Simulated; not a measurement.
# CH₆FNOSi: trial inputs and their diagnosis

3 inputs were typed for CH₆FNOSi. Each is run as it stands; the log then has to tell whether the result can be used.

Method: the settings change from run to run; program: unnamed code, Gaussian basis.

## 1. The relaxed structure

The geometry comes from an earlier relaxation with PBE0-D4 in a triple-zeta def2 set; it is a stationary point, not always the lowest conformer.

11 atoms, charge 0, spin multiplicity 1.

Atoms are counted from 1 here; the program's logs count them from 0.

Bond lengths: N1–Si2 1.693 Å, N1–H6 1.005 Å, N1–H7 1.008 Å, Si2–F3 1.607 Å, Si2–C4 1.878 Å, Si2–H8 1.482 Å, C4–O5 1.423 Å, C4–H9 1.099 Å, C4–H10 1.098 Å, O5–H11 0.960 Å. Angles: Si2–N1–H6 123.4°, Si2–N1–H7 118.6°, H6–N1–H7 112.7°, N1–Si2–F3 114.4°, N1–Si2–C4 106.7°, N1–Si2–H8 110.5°, F3–Si2–C4 108.1°, F3–Si2–H8 104.6°, C4–Si2–H8 112.7°, Si2–C4–O5 107.8°, Si2–C4–H9 108.8°, Si2–C4–H10 109.7°, O5–C4–H9 111.5°, O5–C4–H10 111.7°, H9–C4–H10 107.3°, C4–O5–H11 108.9°.

## 2. Try 1

in.yaml

```yaml
crystal:
  periodic: [false, false, false]
  atoms:
    - {symbol: N, position_ang: [-0.444034, 1.658509, 0.060338]}
    - {symbol: Si, position_ang: [-0.964307, 0.050770, -0.034959]}
    - {symbol: F, position_ang: [-1.719167, -0.481004, 1.279912]}
    - {symbol: C, position_ang: [0.571654, -0.999404, -0.291307]}
    - {symbol: O, position_ang: [1.608678, -0.458060, 0.518839]}
    - {symbol: H, position_ang: [-1.072398, 2.442387, 0.099629]}
    - {symbol: H, position_ang: [0.445674, 1.852161, 0.492676]}
    - {symbol: H, position_ang: [-1.955160, -0.110133, -1.125134]}
    - {symbol: H, position_ang: [0.840304, -0.979498, -1.357254]}
    - {symbol: H, position_ang: [0.354167, -2.043583, -0.028704]}
    - {symbol: H, position_ang: [2.399990, -0.989247, 0.406663]}
basis:
  gaussian: {orbitals: LANL2DZ}
total_charge: -1
magnetization: {spin_polarized: true, initial_magnetization: 1}
hamiltonian: {xc: {name: wB97X-V}}
accuracy: high
output: {forces: true}
```

Command:

```sh
dft run in.yaml --threads 4 --pin off --events-out ev --progress --plain --max-ram 10444MiB
```

The program printed:

```text
Error: <dir> can't be read: No such file or directory (os error 2)
```

Run time: 0.05 s. Hardware: 4 threads of AMD EPYC 9R45, shared host.

Diagnosis: The program refused the input before any cycle. The line that matters: «<dir> can't be read: No such file or directory (os error 2)» The program finds no basis under the name given. Remedy: name a listed orbital basis. The input also asks for charge -1 and multiplicity 2, not those of the species named; set them back first.

## 3. Try 2

in.yaml

```yaml
crystal:
  periodic: [false, false, false]
  atoms:
    - {symbol: N, position_ang: [-0.444034, 1.658509, 0.060338]}
    - {symbol: Si, position_ang: [-0.964307, 0.050770, -0.034959]}
    - {symbol: F, position_ang: [-1.719167, -0.481004, 1.279912]}
    - {symbol: C, position_ang: [0.571654, -0.999404, -0.291307]}
    - {symbol: O, position_ang: [1.608678, -0.458060, 0.518839]}
    - {symbol: H, position_ang: [-1.072398, 2.442387, 0.099629]}
    - {symbol: H, position_ang: [0.445674, 1.852161, 0.492676]}
    - {symbol: H, position_ang: [-1.955160, -0.110133, -1.125134]}
    - {symbol: H, position_ang: [0.840304, -0.979498, -1.357254]}
    - {symbol: H, position_ang: [0.354167, -2.043583, -0.028704]}
    - {symbol: H, position_ang: [2.399990, -0.989247, 0.406663]}
basis:
  gaussian: {orbitals: 6-31G, nuclear_model: gaussian}
total_charge: -1
magnetization: {spin_polarized: true, initial_magnetization: 1}
hamiltonian: {xc: {name: SPW92}}
charge: 1
```

The command is unchanged.

The program printed:

```text
Error: YAML parse error: error: line 20 column 1: unknown field `charge`, expected one of crystal, accuracy, basis, kpoints, hamiltonian, magnetization, projection, total_charge, correlation, batch, efield, external_charges, scf, relax, neb, saddle, md, ramp, phonons, dielectric, real_time, elastic, magnetic_configurations, gw, evaluate, workflow, output, checkpoint, execution
  --> <input>:20:1
   |
18 | magnetization: {spin_polarized: true, initial_magnetization: 1}
19 | hamiltonian: {xc: {name: SPW92}}
20 | charge: 1
   | ^ unknown field `charge`, expected one of crystal, accuracy, basis, kpoints, hamiltonian, magnetization, projection, total_charge, correlation, batch, efield, external_charges, scf, relax, neb, saddle, md, ramp, phonons, dielectric, real_time, elastic, magnetic_configurations, gw, evaluate, workflow, output, checkpoint, execution
```

Wall time 0.05 s (4 threads of AMD EPYC 9R45, shared host).

**Diagnosis.** The program refused the input. The input holds a key that doesn't belong there. It also asks for charge -1 and multiplicity 2, another species or state than the molecule above. 

## 4. Try 3

in.yaml

```yaml
crystal:
  periodic: [false, false, false]
  atoms:
    - {symbol: N, position_ang: [-0.277346, 1.685423, -0.058974]}
    - {symbol: Si, position_ang: [-1.081336, -0.101731, -0.104707]}
    - {symbol: F, position_ang: [-1.757861, -0.437140, 1.369081]}
    - {symbol: C, position_ang: [0.583353, -1.103278, -0.175020]}
    - {symbol: O, position_ang: [1.738531, -0.422416, 0.499848]}
    - {symbol: H, position_ang: [-0.909143, 2.440680, 0.020088]}
    - {symbol: H, position_ang: [0.392067, 1.733398, 0.494947]}
    - {symbol: H, position_ang: [-2.075383, -0.188803, -1.090215]}
    - {symbol: H, position_ang: [0.797597, -0.997177, -1.425201]}
    - {symbol: H, position_ang: [0.374239, -1.953671, -0.023383]}
    - {symbol: H, position_ang: [2.380795, -1.057943, 0.367799]}
basis:
  gaussian: {orbitals: cc-pVDZ}
hamiltonian: {xc: {name: B3LYP5}, pseudopotentials: {relativity: none}}
relax: {f_tol: 0.001, max_steps: 1}
output: {forces: true}
```

Same command.

The program printed:

```text
Functional definition: B3LYP5
  name "B3LYP5"
  cite "Stephens, Devlin, Chabalowski & Frisch, J. Phys. Chem. 98, 11623 (1994) doi:10.1021/j100096a001"
  cite "Becke, Phys. Rev. A 38, 3098 (1988) doi:10.1103/PhysRevA.38.3098"
  cite "Lee, Yang & Parr, Phys. Rev. B 37, 785 (1988) doi:10.1103/PhysRevB.37.785"
  cite "Vosko, Wilk & Nusair, Can. J. Phys. 58, 1200 (1980) doi:10.1139/p80-159"
  parameter a0 = 0.2
  parameter ax = 0.72
  parameter ac = 0.81
  exchange = (1 - a0 - ax)*slater_x + ax*b88_x + a0*exact_x
  correlation = (1 - ac)*vwn5_c + ac*lyp_c
1104 factors; integrals over basis functions are off by at most 3.7e-4 eV
mean field evaluation 1: about -15248.9279 eV, gradient 7.7e1 eV
mean field evaluation 2: about -15222.3418 eV, gradient 1.3e2 eV
mean field evaluation 4: about -15260.3642 eV, gradient 9.9e0 eV
mean field evaluation 8: about -15260.5717 eV, gradient 1.9e-1 eV
mean field evaluation 16: about -15260.5718 eV, gradient 2.3e-5 eV
mean field -15260.57178344 eV, -560.8156690545 hartree, gradient 2.3e-5 eV, S^2 0.000000; 0 other end points of the search recorded, 0 dependent functions left out
the calculation of the forces begins
reference -15260.57201653 eV, -560.8156776202 hartree; 25, 25 occupied and 79, 79 virtual orbitals, 1104 factors
relax step   1: F+E_penalty+E_count = -15260.57178344 eV  Δ(F+E_penalty+E_count) = +0.000e0 eV  max|allowed force component| = 1.478e1 eV/Å  Δτ_max = 0.0000 Å  (26 SCF iters, accepted)
Error: geometry relaxation did not converge after 1 steps: max|allowed force component| = 1.48e1 eV/Å (threshold 1.0e-3). Raise `relax.max_steps` over both its present limit and 1, loosen `relax.f_tol`, or start from a geometry closer to equilibrium. Where this run's directory can be resumed (`checkpoint.write`), a resume goes on for up to `relax.max_steps` more
```

Run time: 0.9 s. Hardware: 4 threads of AMD EPYC 9R45, shared host.

**Diagnosis.** The run did not converge. The relaxation is allowed too few steps for its threshold. The start was also shaken off the relaxed geometry, so there is far to go. Cure: raise relax.max_steps.

## 5. How the tries ended

```csv
try,level,ended,cause,time
1,wB97X-V/LANL2DZ,refused,the program finds no basis under the name given,0.05 s
2,SPW92/6-31G,refused,the input holds a key that doesn't belong there,0.05 s
3,B3LYP5/cc-pVDZ,not converged,the relaxation is allowed too few steps for its threshold,0.9 s
```

In words: 2 refused, 1 not converged. A refusal costs next to no computing time.
